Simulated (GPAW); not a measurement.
# HfB (Fm-3m) in GPAW: single point with PBE+U

Aim: the single point of HfB with PBE+U.

Everything below comes from runs of GPAW 26.7.0. Logs are shortened: lines on timing, memory, paths and dates and some standing lists are left out, and cuts for length are marked. The log counts tension as positive stress, the text compression.

**1. The structure**

The structure is cubic, space group Fm-3m (No. 225). Conventional cell: a = 4.620 Å, b = 4.620 Å, c = 4.620 Å, α = 90.00°, β = 90.00°, γ = 90.00°. Hf (site symmetry m-3m) is surrounded by 6 B at 2.31 Å. B (site symmetry m-3m) is surrounded by 6 Hf at 2.31 Å.

**2. Single point, PBE+U**

Input file run.py:

```python
from ase import Atoms
from ase.dft.bandgap import bandgap
from ase.io import write
from ase.units import GPa
from gpaw import GPAW, PW

atoms = Atoms(['Hf', 'B'],
              cell=[[0.0, 2.31, 2.31],
                    [2.31, 0.0, 2.31],
                    [2.31, 2.31, 0.0]],
              scaled_positions=[[0.5, 0.5, 0.5],
                                [0.0, 0.0, 0.0]],
              pbc=True)

calc = GPAW(mode=PW(600),
            xc='PBE',
            kpts={'size': (8, 8, 8), 'gamma': True},
            occupations={'name': 'fermi-dirac', 'width': 0.05},
            setups={'Hf': ':d,3.0'},
            nbands=17,
            maxiter=120,
            txt='gpaw.txt')
atoms.calc = calc
energy = atoms.get_potential_energy()
forces = atoms.get_forces()
stress = atoms.get_stress()
calc.write('gs.gpw')
write('result.traj', atoms)
print(f'Energy: {energy:.6f} eV')
print('Forces (eV/A):')
print(forces.round(4))
print('Stress (GPa):', (stress / GPa).round(3))
print('Fermi level:', round(calc.get_fermi_level(), 4), 'eV')
print(f'Gap: {bandgap(calc)[0]:.4f} eV, direct: {bandgap(calc, direct=True)[0]:.4f} eV')
```

Potentials or basis: GPAW PAW data sets (gpaw-data 1.2.1), pw.

Command:

```sh
OMP_NUM_THREADS=1 python run.py
```

gpaw.txt:

```text
__  _  _
 | _ |_)|_||  |
 |__||  | ||/\| - 26.7.0

Input parameters:
  mode=PW(ecut=600.0),
  kpts=MonkhorstPack(size=(8, 8, 8), gamma=True),
  maxiter=120,
  nbands=17,
  occupations=Occupations(name='fermi-dirac', width=0.05),
  setups={'Hf': ':d,3.0'},
  xc=XC(name='PBE')

Diagonalizing LCAO Hamiltonian
Converting LCAO to pw mode

               Hf

       B

Atoms  # Å, Bohr magnetons
|   | symbol |        x |        y |        z |    initial magnetic moments |
|---|--------|----------|----------|----------|-----------------------------|
| 0 |     Hf | 2.310000 | 2.310000 | 2.310000 | ( 0.0000,  0.0000,  0.0000) |
| 1 |      B | 0.000000 | 0.000000 | 0.000000 | ( 0.0000,  0.0000,  0.0000) |

Unit cell  # Å
| periodic |        x |        y |        z |  lengths |    angles |
|----------|----------|----------|----------|----------|-----------|
|      yes | 0.000000 | 2.310000 | 2.310000 | 3.266833 | 60.000000 |
|      yes | 2.310000 | 0.000000 | 2.310000 | 3.266833 | 60.000000 |
|      yes | 2.310000 | 2.310000 | 0.000000 | 3.266833 | 60.000000 |

Number of symmetries: 48
Symmetry operations  # r_c * U_cc + t_c -> r_c
|    | kind |            matrix            |
|----|------|------------------------------|
|  0 |  σ   |  1, 0, 0,  1, 0,-1,  1,-1, 0 |
|  1 |  C2  |  1, 0, 0,  1,-1, 0,  1, 0,-1 |
|  2 |  E   |  1, 0, 0,  0, 1, 0,  0, 0, 1 |
|  3 |  σ   |  1, 0, 0,  0, 0, 1,  0, 1, 0 |
|  4 |  C4  |  1, 0,-1,  1, 0, 0,  1,-1, 0 |
|  5 |  S6  |  1, 0,-1,  1,-1, 0,  1, 0, 0 |
|  6 |  σ   |  1, 0,-1,  0, 1,-1,  0, 0,-1 |
|  7 |  C3  |  1, 0,-1,  0, 0,-1,  0, 1,-1 |
|  8 |  S6  |  1,-1, 0,  1, 0, 0,  1, 0,-1 |
|  9 |  C4  |  1,-1, 0,  1, 0,-1,  1, 0, 0 |
| 10 |  C3  |  1,-1, 0,  0,-1, 1,  0,-1, 0 |
| 11 |  σ   |  1,-1, 0,  0,-1, 0,  0,-1, 1 |
| 12 |  σ   |  0, 1, 0,  1, 0, 0,  0, 0, 1 |
| 13 |  C4  |  0, 1, 0,  0, 1,-1, -1, 1, 0 |
| 14 |  C3  |  0, 1, 0,  0, 0, 1,  1, 0, 0 |
| 15 |  S6  |  0, 1, 0, -1, 1, 0,  0, 1,-1 |
| 16 |  C2  |  0, 1,-1,  1, 0,-1,  0, 0,-1 |
| 17 |  σ   |  0, 1,-1,  0, 1, 0, -1, 1, 0 |
| 18 |  S4  |  0, 1,-1,  0, 0,-1,  1, 0,-1 |
| 19 |  C4  |  0, 1,-1, -1, 1, 0,  0, 1, 0 |
| 20 |  C3  |  0, 0, 1,  1, 0, 0,  0, 1, 0 |
| 21 |  σ   |  0, 0, 1,  0, 1, 0,  1, 0, 0 |
| 22 |  S6  |  0, 0, 1,  0,-1, 1, -1, 0, 1 |
| 23 |  C4  |  0, 0, 1, -1, 0, 1,  0,-1, 1 |
| 24 |  S4  |  0, 0,-1,  1, 0,-1,  0, 1,-1 |
| 25 |  C3  |  0, 0,-1,  0, 1,-1,  1, 0,-1 |
| 26 |  C2  |  0, 0,-1,  0,-1, 0, -1, 0, 0 |
| 27 |  S6  |  0, 0,-1, -1, 0, 0,  0,-1, 0 |
| 28 |  S4  |  0,-1, 1,  1,-1, 0,  0,-1, 0 |
| 29 |  C4  |  0,-1, 1,  0, 0, 1, -1, 0, 1 |
| 30 |  C2  |  0,-1, 1,  0,-1, 0,  1,-1, 0 |
| 31 |  σ   |  0,-1, 1, -1, 0, 1,  0, 0, 1 |
| 32 |  C3  |  0,-1, 0,  1,-1, 0,  0,-1, 1 |
| 33 |  S6  |  0,-1, 0,  0, 0,-1, -1, 0, 0 |
| 34 |  S4  |  0,-1, 0,  0,-1, 1,  1,-1, 0 |
| 35 |  C2  |  0,-1, 0, -1, 0, 0,  0, 0,-1 |
| 36 |  C2  | -1, 1, 0,  0, 1, 0,  0, 1,-1 |
| 37 |  S6  | -1, 1, 0,  0, 1,-1,  0, 1, 0 |
| 38 |  S4  | -1, 1, 0, -1, 0, 1, -1, 0, 0 |
| 39 |  C3  | -1, 1, 0, -1, 0, 0, -1, 0, 1 |
| 40 |  S6  | -1, 0, 1,  0, 0, 1,  0,-1, 1 |
| 41 |  C2  | -1, 0, 1,  0,-1, 1,  0, 0, 1 |
| 42 |  C3  | -1, 0, 1, -1, 1, 0, -1, 0, 0 |
| 43 |  S4  | -1, 0, 1, -1, 0, 0, -1, 1, 0 |
| 44 |  C2  | -1, 0, 0,  0, 0,-1,  0,-1, 0 |
| 45 |  i   | -1, 0, 0,  0,-1, 0,  0, 0,-1 |
| 46 |  σ   | -1, 0, 0, -1, 1, 0, -1, 0, 1 |
| 47 |  C2  | -1, 0, 0, -1, 0, 1, -1, 1, 0 |

BZ-sampling:
  Number of BZ points: 512
  Number of IBZ points: 29

  Monkhorst-Pack size: [8, 8, 8]
  Monkhorst-Pack shift: [0.0625, 0.0625, 0.0625]

K-points  # in reciprocal-cell coordinates
|     |                                coordinates |     weight |
|-----|--------------------------------------------|------------|
|   0 | (  0.00000000,   0.00000000,   0.00000000) | 0.00195312 |
|   1 | (  0.12500000,   0.12500000,   0.00000000) | 0.01171875 |
|   2 | (  0.12500000,   0.12500000,   0.12500000) | 0.01562500 |
|   3 | (  0.25000000,   0.12500000,   0.12500000) | 0.02343750 |
|   4 | (  0.25000000,   0.25000000,   0.00000000) | 0.01171875 |
|   5 | (  0.25000000,   0.25000000,   0.12500000) | 0.04687500 |
|   6 | (  0.25000000,   0.25000000,   0.25000000) | 0.01562500 |
|   7 | (  0.37500000,   0.25000000,  -0.37500000) | 0.04687500 |
|   8 | (  0.37500000,   0.25000000,   0.12500000) | 0.04687500 |
|   9 | (  0.37500000,   0.25000000,   0.25000000) | 0.04687500 |
| ... |                                            |            |
|  28 | (  0.50000000,   0.50000000,   0.50000000) | 0.00781250 |

Plane wave coefficients: 869
Cutoff: 600.0 eV

Spin-components: 1 (collinear spins)
Bands:           17
Projectors:      11
Spin-degeneracy: 2
Datatype:        complex128

Parallelization:
  kpt:    1
  domain: 1
  band:   1

Density:
  Valence electrons: 15.0
  Components: 1
  Grid points: [20 20 20]
  Charge: 0.0  # |e|

Potential:
  Grid points: [20 20 20]

species:
  Hf:
    name:    Hafnium
    Z:       72.0
    valence: 12
    core:    60
    charge:  0.0  # [|e|]
    Hubbard: {U: 3.0,  # eV
              l: 2,
              scale: True}
    compensation charges:
      type: gauss
      rc: 0.41  # [Å]
      lmax: 2
    cutoffs:
      filter: 2.36  # [Å]
      core: 4.02  # [Å]
    projectors
    | kind |    occ | energy [eV] | rcut [Å] |
    |------|--------|-------------|----------|
    |   5s |  2.000 |     -66.831 |    1.397 |
    |   6s |  2.000 |      -5.097 |    1.397 |
    |   5p |  6.000 |     -35.599 |    1.307 |
    |   6p |  0.000 |      -1.401 |    1.307 |
    |   5d |  2.000 |      -2.699 |    1.334 |
    |    d |        |      24.513 |    1.334 |

    Using partial waves for Hf as LCAO basis

  B:
    name:    Boron
    Z:       5.0
    valence: 3
    core:    2
    charge:  0.0  # [|e|]
    compensation charges:
      type: gauss
      rc: 0.20  # [Å]
      lmax: 2
    cutoffs:
      filter: 1.14  # [Å]
      core: 1.38  # [Å]
    projectors
    | kind |    occ | energy [eV] | rcut [Å] |
    |------|--------|-------------|----------|
    |   2s |  2.000 |      -9.443 |    0.635 |
    |   2p |  1.000 |      -3.606 |    0.635 |
    |    s |        |      17.768 |    0.635 |
    |    p |        |      23.605 |    0.635 |
    |    d |        |       0.000 |    0.635 |

    Using partial waves for B as LCAO basis

Reference energy: -410555.604843  # eV

eigensolver:
  PPCG
  Converge bands: occupied
  niter=2

density mixing:
  MSR1-Mixer
  Pratt-step length: 0.05
  Maximum mixing coefficient: 0.75
  Old densities: 10
  SVD Regularization: 0.005
  Good broyden scale: 1.0
  Trust region scale: 1.0
  Backstep threshold: 4.0
  History deletion threshold: 6.0
  Fourier metric: weight=20.0, sigma=0.015

occupation numbers:
  Fermi-Dirac:
    width: 0.0500  # eV

poisson solver:
  ecut: 4800.0  # eV

xc functional:
  name: PBE with 2 nearest neighbor stencil

convergence criteria:
- Maximum [total energy] change in last 3 cyles: 0.0005 eV / valence electron
- Maximum integral of absolute [dens]ity change: 0.0001 electrons / valence electron
- Maximum integral of absolute [eigenst]ate change: 4e-08 eV^2 / valence electron
maximum number of iterations: 120

SCF iterations
|iter     | |      energy | eigst |  dens |
|---------|-|-------------|-------|-------|
|iter:   1| |  -13.129585 | -0.31 |       |
|iter:   2| |  -12.836157 | -2.54 | -0.89 |
|iter:   3| |  -11.888871 | -1.47 | -0.94 |
|iter:   4| |  -11.938219 | -3.23 | -1.74 |
|iter:   5| |  -11.962415 | -3.29 | -2.02 |
|iter:   6| |  -11.962763 | -5.00 | -2.89 |
|iter:   7| |  -11.962866c| -5.77 | -3.35 |
|iter:   8| |  -11.962868c| -7.60c| -4.42c|

Converged in 8 steps
Energy contributions relative to reference atoms: (reference = -410555.604843)

Energy contributions:
  Kinetic:          38.263110
  Coulomb:         -33.871419
  Zero:             -0.423000
  External:          0.000000
  Xc:              -15.926651
  Entropy:          -0.009815
  Spinorbit:         0.000000
  ----------------------------
  Free energy:     -11.967775
  Extrapolated:    -11.962868

dipole moment: (-7.105529, -7.105529, -7.105529)  # |e|*Ang

Fermi level: 10.882
Eigenvalues  # (at kpt = [0.000, 0.000, 0.000])
| band index |      eig [eV] | occ [0-2] |
|------------|---------------|-----------|
|          0 |       -49.514 |     2.000 |
|          1 |       -18.201 |     2.000 |
|          2 |       -18.201 |     2.000 |
|          3 |       -18.201 |     2.000 |
|          4 |         0.981 |     2.000 |
|          5 |        13.604 |     0.000 |
|          6 |        13.604 |     0.000 |
|          7 |        13.604 |     0.000 |
|          8 |        14.659 |     0.000 |
|          9 |        14.659 |     0.000 |
|         10 |        14.659 |     0.000 |
|         11 |        15.062 |     0.000 |
|         12 |        15.062 |     0.000 |
|        ... |               |           |
|         16 |        36.576 |     0.000 |

No gap
No difference between direct/indirect transitions

Forces  # eV/Ang
|       x |        y |        z |
|---------|----------|----------|
| 0.00000 |  0.00000 |  0.00000 |  # Hf   0
| 0.00000 | -0.00000 | -0.00000 |  # B    1

Stress tensor  # eV/Ang^3
|         x |         y |         z |
|-----------|-----------|-----------|
| -0.269915 |  0.000000 |  0.000000 |
|  0.000000 | -0.269915 | -0.000000 |
|  0.000000 | -0.000000 | -0.269915 |

# Writing to gs.gpw (mode='')
```

Wall time 7.2 s (1 thread of Arm Neoverse V2, shared host); peak memory 0.14 GiB.

Results:

* Free energy: -11.9678 eV
* Pressure: 43.2 GPa
* Band gap on the k mesh: none (metal or under the smearing width)

Levels at points of the mesh, in eV from the Fermi level:
```
           k point  band 4  band 5  band 6  band 7  band 8  band 9  band 10  band 11  band 12  band 13
(0.00, 0.00, 0.00)  -29.08   -9.90    2.72    2.72    2.72    3.78     3.78     3.78     4.18     4.18
(0.50, 0.50, 0.00)  -29.33   -6.90   -1.31   -0.79    2.10    2.10     6.23     8.78     8.78     9.10
(0.50, 0.50, 0.50)  -29.16   -5.17   -4.38   -1.42   -1.42    7.23     7.23     8.03     8.13    13.65
```

Caveat: the cutoff is short for stress and forces, so pressures can be off by a GPa or more; the pressure on the cell as given is tens of GPa; U without spin polarisation on a metal has little footing; the U is typed as a test and isn't derived for this compound. Spin-orbit coupling is left out, which matters for the levels of Hf.
